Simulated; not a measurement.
# TaB2Mo: a listed cell, distorted in several ways, part 2 of 2

How do energy, forces, pressure and gap of TaB2Mo change under random distortions, further strains and shifts, distortions that keep the symmetry? Each case is one self-consistent run.

DFT PBEsol, scalar-relativistic, plane waves, PAW. The steps go on from the part before.

### 4 A change within a subgroup

Against the listed cell: strain xx, yy, zz, yz, xz, xy = -1.4, -2.2, +0.5, -2.0, +0.0, +0.0 %; atoms moved by 0.15 Å root mean square, at most 0.20 Å.

File input.yaml:

```yaml
crystal:
  lattice:
    - [3.0775265211, 0.0, 0.0]
    - [0.0, 1.4911369406, 4.2722300904]
    - [0.0, -1.6625150918, 4.336694268]
  atoms:
    - { symbol: Ta, position: [0.0, 0.1248871943, 0.1792852834] }
    - { symbol: B, position: [0.5, 0.5689958522, 0.5441771508] }
    - { symbol: B, position: [0.0, 0.3900487528, 0.4494195474] }
    - { symbol: Mo, position: [0.5, 0.9160682008, 0.8271180183] }
basis:
  ecutwfc: 420
kpoints:
  mp_grid: { grid: [14, 14, 14] }
hamiltonian:
  xc: pbesol
scf:
  occupations: { method: gaussian, width: 0.1 }
output:
  forces: true
  stress: true
  eigenvalues: true
```

What it wrote:

```text
Warning: RAYON_NUM_THREADS=1 ignored (pool sized by the plan → 1); use --threads N
Engine: dft, x86_64-unknown-linux-gnu
Pseudopotentials: kind: paw
Pseudopotential: Ta, paw, valence charge 13, recommended cutoff 420 eV (normal), Ta.paw
Pseudopotential: B, paw, valence charge 3, recommended cutoff 420 eV (normal), B.paw
Pseudopotential: Mo, paw, valence charge 14, recommended cutoff 420 eV (normal), Mo.paw
Functional definition: PBEsol
  exchange = pbesol_x
  correlation = pbesol_c
Crystal: 4 atoms, lattice volume = 41.760 Å³
Basis set: ecut = 420 eV, 823 PW (Γ), exchange–correlation on 48×64×64 points (8 copies of the dense FFT grid, shifted against one another)
Bands: 21, of which v1, the nominal top of the filled ones, is band 17 counted from 1 (16 counted from 0)
Symmetry: 2 space group operations
Space group: Pm (ITA 6), of the structure as read, at distance tolerance 3.5e-5 Å
k-points: 800 of 2744 (time reversal used)
Non-local potential: Ta, projectors of the file, l = 0: 3, l = 1: 2, l = 2: 2, l = 3: 1
Non-local potential: B, projectors of the file, l = 0: 2, l = 1: 2, l = 2: 1
Non-local potential: Mo, projectors of the file, l = 0: 3, l = 1: 2, l = 2: 2, l = 3: 1
PAW form: soft (Blöchl's): semilocal exchange-correlation on the pseudo side does not see the compensation charge
PAW frozen core: Ta, regenerated for the run's functional, and the local potential with it (the file was generated under x = pbe(κ = 0.804, μ = 0.2195149727645171), c = pbe(β = 0.06672455060314922))
PAW frozen core: B, regenerated for the run's functional, and the local potential with it (the file was generated under x = pbe(κ = 0.804, μ = 0.2195149727645171), c = pbe(β = 0.06672455060314922))
PAW frozen core: Mo, regenerated for the run's functional, and the local potential with it (the file was generated under x = pbe(κ = 0.804, μ = 0.2195149727645171), c = pbe(β = 0.06672455060314922))
PAW one-centre angular grid: Ta, 590 points (default); XC on 64 Gauss nodes
PAW one-centre angular grid: B, 110 points (default); XC on 64 Gauss nodes
PAW one-centre angular grid: Mo, 590 points (default); XC on 64 Gauss nodes
Initial density: superposition of atomic densities (neutral atoms: chi_scale 0, normalization atom), corrected by the library's trained network
Initial wavefunctions: pseudopotential atomic-orbital guess
Functional: x = pbesol(κ = 0.804, μ = 0.12345679012345678), c = pbesol(β = 0.046)
SCF iter   1: F=—  HF=-15011.072507 eV  |F-HF|=—  |Δ(HF+E_count)|=         —  Δρ=9.93e-3  dr2=8.43e-2  ethr=1.77e-3  ⟨swp⟩=5.3  Hψ=79019  notcnv=0
preconditioner: auto → Kerker (q_TF=auto, 2.623 Å⁻¹)  [metal: Δε(μ)=0.001 eV  Ē_g=7.271 eV  σ=0.100 eV  W_gap=0.01  n_scr=12 (ndim 8)  ℏωp=23.7 eV  f_vac=0.000  D(μ)=1.81/eV (n_scr^D=12)]
SCF iter   2: F=—  HF=-15011.062038 eV  |F-HF|=—  |Δ(HF+E_count)|=   1.05e-2  Δρ=5.36e-3  dr2=2.56e-2  ethr=2.56e-4  ⟨swp⟩=1.0  Hψ=23200  notcnv=0
SCF iter   3: F=—  HF=-15011.057457 eV  |F-HF|=—  |Δ(HF+E_count)|=   4.58e-3  Δρ=5.42e-4  dr2=2.17e-4  ethr=7.77e-5  ⟨swp⟩=2.1  Hψ=20566  notcnv=0
SCF iter   4: F=—  HF=-15011.057392 eV  |F-HF|=—  |Δ(HF+E_count)|=   6.51e-5  Δρ=9.09e-5  dr2=4.79e-6  ethr=6.56e-7  ⟨swp⟩=2.0  Hψ=23271  notcnv=0
SCF iter   5: F=—  HF=-15011.057393 eV  |F-HF|=—  |Δ(HF+E_count)|=   5.98e-7  Δρ=1.70e-5  dr2=1.89e-7  ethr=1.45e-8  ⟨swp⟩=2.0  Hψ=23349  notcnv=0  defer=1
SCF iter   6: F=-15011.057393 eV  HF=-15011.057393 eV  |F-HF|=8.57e-10  |Δ(HF+E_count)|=   4.60e-8  Δρ=2.87e-6  dr2=2.49e-9  ethr=3.03e-10  ⟨swp⟩=6.5  Hψ=69398  notcnv=0
SCF 1 converged in 6 iterations: F = -15011.057393 eV  dr2 = 2.49e-9
SCF converged after 6 iterations
Free energy (F): -15011.057393 eV
Harris-Foulkes:  -15011.057393 eV  (|F-HF|=8.57e-10)
Internal energy: -15011.048166 eV  (E = F + TS)
E sigma→0 (E₀):  -15011.052780 eV
Entropy (-TS):   -0.009227 eV (-2.307 meV/atom)
Fermi energy:    20.152223 eV
--- Per-component energies (eV) ---
  E_band       = -94.487751
  E_kinetic    = 916.718561
  E_local      = -1381.147923  (includes V_loc(G=0)·N_el)
  E_nonlocal   = 185.804478
  E_hartree    = 483.635674
  E_xc         = -468.755748
  E_vxc        = -515.531874  (∫ρ·V_xc dr)
  E_paw        = -11568.639087  (= ΣΔE_a)
  E_vpaw       = -267.602117  (= ΣTr[D̂ρ^β])
  E_aug_tail   = 0.000176  (compensation charges beyond the density's cutoff)
  E_ewald      = -3179.116666
  E_core_change = 0.452368  (= ΣΔE_core)
  E_smearing   = -0.009227  (= −TS)
  E_closure    = 0.000000  (closes the sum)
  Σ components = -15011.057393   (vs F -15011.057393, Δ=0.00e0)
--- Forces (eV/Å), atoms counted from 1 ---
  atom   1  Ta     0.00000000     2.46284167    -0.63273526
  atom   2  B      0.00000000    -0.36922981     0.66461980
  atom   3  B      0.00000000     2.84892826     3.04034571
  atom   4  Mo     0.00000000    -4.94255718    -3.07222629
  max |Σ_I F_I| component: 1.71e-5 eV/Å
--- Stress (GPa, compression-positive) ---
       19.446926       0.000000       0.000000
        0.000000      19.884977      15.747159
        0.000000      15.747158      10.494128
  P = ⅓ Tr σ = 16.6087 GPa (166.087 kbar)
--- Band table (eV; the first three rows and the last of 800) ---
  k-point 0: bands = ["-47.5583", "-40.9613", "-15.3602", "-15.1605", "-15.0789", "-14.0664", "-13.9817", "-13.9249", "7.3857", "11.9532", "14.7388", "15.7755", "16.6314", "17.4200", "18.0439", "19.1390", "20.2002", "21.0682", "21.1752", "22.5474", "23.9906"]
  k-point 1: bands = ["-47.5575", "-40.9602", "-15.3532", "-15.1766", "-15.0753", "-14.0783", "-13.9932", "-13.9251", "7.4817", "12.0227", "14.5617", "15.7175", "16.6134", "17.6653", "18.1709", "18.8967", "20.0631", "20.9459", "21.0186", "22.7937", "24.2282"]
  k-point 2: bands = ["-47.5553", "-40.9572", "-15.3364", "-15.2183", "-15.0652", "-14.1155", "-14.0213", "-13.9259", "7.7569", "12.2138", "14.1188", "15.7372", "16.4988", "17.9444", "18.5283", "18.6530", "19.7521", "20.5173", "20.6498", "23.4894", "24.4979"]
  k-point 799: bands = ["-47.5363", "-40.9316", "-15.5746", "-15.3171", "-15.1077", "-14.1900", "-14.0818", "-13.9609", "10.7679", "10.9115", "14.4171", "15.5065", "16.2242", "16.9172", "17.5959", "17.8968", "19.3289", "20.5733", "21.7934", "22.0836", "22.3048"]
```

It took 49 s on 1 thread of an x86-64 CPU, shared host; peak memory 0.97 GiB.

Sizes of the forces (eV/Å): Ta1 2.54, B2 0.76, B3 4.17, Mo4 5.82.

### 5 A change within a subgroup

What differs from the listed cell: strain xx, yy, zz, yz, xz, xy = +1.9, -1.2, +6.4, -3.3, +0.0, +0.0 %; atoms moved by 0.15 Å root mean square, at most 0.24 Å.

File input.yaml:

```yaml
crystal:
  lattice:
    - [3.1822711949, 0.0, 0.0]
    - [0.0, 1.448810667, 4.5030636004]
    - [0.0, -1.7355263139, 4.6109121695]
  atoms:
    - { symbol: Ta, position: [0.0, 0.1123083893, 0.1684460392] }
    - { symbol: B, position: [0.5, 0.60355215, 0.5691786847] }
    - { symbol: B, position: [0.0, 0.4254287899, 0.4303346278] }
    - { symbol: Mo, position: [0.5, 0.8587106708, 0.8320406483] }
basis:
  ecutwfc: 420
kpoints:
  mp_grid: { grid: [14, 14, 14] }
hamiltonian:
  xc: pbesol
scf:
  occupations: { method: gaussian, width: 0.1 }
output:
  forces: true
  stress: true
  eigenvalues: true
  populations: true
```

What it wrote:

```text
Warning: RAYON_NUM_THREADS=1 ignored (pool sized by the plan → 1); use --threads N
Engine: dft, x86_64-unknown-linux-gnu
Pseudopotentials: kind: paw
Pseudopotential: Ta, paw, valence charge 13, recommended cutoff 420 eV (normal), Ta.paw
Pseudopotential: B, paw, valence charge 3, recommended cutoff 420 eV (normal), B.paw
Pseudopotential: Mo, paw, valence charge 14, recommended cutoff 420 eV (normal), Mo.paw
Functional definition: PBEsol
  exchange = pbesol_x
  correlation = pbesol_c
Crystal: 4 atoms, lattice volume = 46.129 Å³
Basis set: ecut = 420 eV, 907 PW (Γ), exchange–correlation on 48×64×72 points (8 copies of the dense FFT grid, shifted against one another)
Bands: 21, of which v1, the nominal top of the filled ones, is band 17 counted from 1 (16 counted from 0)
Symmetry: 2 space group operations
Space group: Pm (ITA 6), of the structure as read, at distance tolerance 3.6e-5 Å
k-points: 800 of 2744 (time reversal used)
Non-local potential: Ta, projectors of the file, l = 0: 3, l = 1: 2, l = 2: 2, l = 3: 1
Non-local potential: B, projectors of the file, l = 0: 2, l = 1: 2, l = 2: 1
Non-local potential: Mo, projectors of the file, l = 0: 3, l = 1: 2, l = 2: 2, l = 3: 1
PAW form: soft (Blöchl's): semilocal exchange-correlation on the pseudo side does not see the compensation charge
PAW frozen core: Ta, regenerated for the run's functional, and the local potential with it (the file was generated under x = pbe(κ = 0.804, μ = 0.2195149727645171), c = pbe(β = 0.06672455060314922))
PAW frozen core: B, regenerated for the run's functional, and the local potential with it (the file was generated under x = pbe(κ = 0.804, μ = 0.2195149727645171), c = pbe(β = 0.06672455060314922))
PAW frozen core: Mo, regenerated for the run's functional, and the local potential with it (the file was generated under x = pbe(κ = 0.804, μ = 0.2195149727645171), c = pbe(β = 0.06672455060314922))
PAW one-centre angular grid: Ta, 590 points (default); XC on 64 Gauss nodes
PAW one-centre angular grid: B, 110 points (default); XC on 64 Gauss nodes
PAW one-centre angular grid: Mo, 590 points (default); XC on 64 Gauss nodes
Initial density: superposition of atomic densities (neutral atoms: chi_scale 0, normalization atom), corrected by the library's trained network
Initial wavefunctions: pseudopotential atomic-orbital guess
Functional: x = pbesol(κ = 0.804, μ = 0.12345679012345678), c = pbesol(β = 0.046)
SCF iter   1: F=—  HF=-15011.057783 eV  |F-HF|=—  |Δ(HF+E_count)|=         —  Δρ=9.02e-3  dr2=7.38e-2  ethr=1.77e-3  ⟨swp⟩=5.1  Hψ=77873  notcnv=0
preconditioner: auto → Kerker (q_TF=auto, 2.580 Å⁻¹)  [metal: Δε(μ)=0.002 eV  Ē_g=6.582 eV  σ=0.100 eV  W_gap=0.01  n_scr=12 (ndim 8)  ℏωp=22.5 eV  f_vac=0.000  D(μ)=1.77/eV (n_scr^D=12)]
SCF iter   2: F=—  HF=-15011.047217 eV  |F-HF|=—  |Δ(HF+E_count)|=   1.06e-2  Δρ=4.75e-3  dr2=2.09e-2  ethr=2.24e-4  ⟨swp⟩=1.0  Hψ=23200  notcnv=0
SCF iter   3: F=—  HF=-15011.042890 eV  |F-HF|=—  |Δ(HF+E_count)|=   4.33e-3  Δρ=5.03e-4  dr2=1.62e-4  ethr=6.34e-5  ⟨swp⟩=2.0  Hψ=22163  notcnv=0
SCF iter   4: F=—  HF=-15011.042848 eV  |F-HF|=—  |Δ(HF+E_count)|=   4.16e-5  Δρ=8.24e-5  dr2=3.54e-6  ethr=4.90e-7  ⟨swp⟩=2.0  Hψ=23388  notcnv=0  defer=1
SCF iter   5: F=—  HF=-15011.042851 eV  |F-HF|=—  |Δ(HF+E_count)|=   2.92e-6  Δρ=1.26e-5  dr2=1.42e-7  ethr=1.07e-8  ⟨swp⟩=2.0  Hψ=23636  notcnv=0
```

Wall time 57 s (1 thread of an x86-64 CPU, shared host).

Time ran out before the run ended; nothing from it is used below.

### 6 Results

This closing draws on all 2 parts.

| step | case | energy (meV/atom) | pressure (GPa) | largest force (eV/Å) | gap on the mesh (eV) |
| --- | --- | --- | --- | --- | --- |
| 2 | random moves and strain, cell strained | +0.0 | 54.4 | 6.44 | 0.00 |
| 3 | a change within the space group | -416.6* | 3.3 | 1.97 | 0.00 |
| 4 | a change within a subgroup | -167.1* | 16.6 | 5.82 | 0.00 |
| 5 | a change within a subgroup | timeout |  |  |  |

Energies are counted from step 2, with the smearing taken to zero; a star marks another k mesh, which can shift energies by itself, so starred rows don't rank against the others. A gap of 0.00 means none on the mesh at this level.

**Reading.** Among the distorted cells of the listed formula and level the largest force, 6.44 eV/Å, acts on Ta1 in step 2. The distorted cells of the listed formula and level show no gap on the mesh. Spin-orbit coupling is left out for Ta.
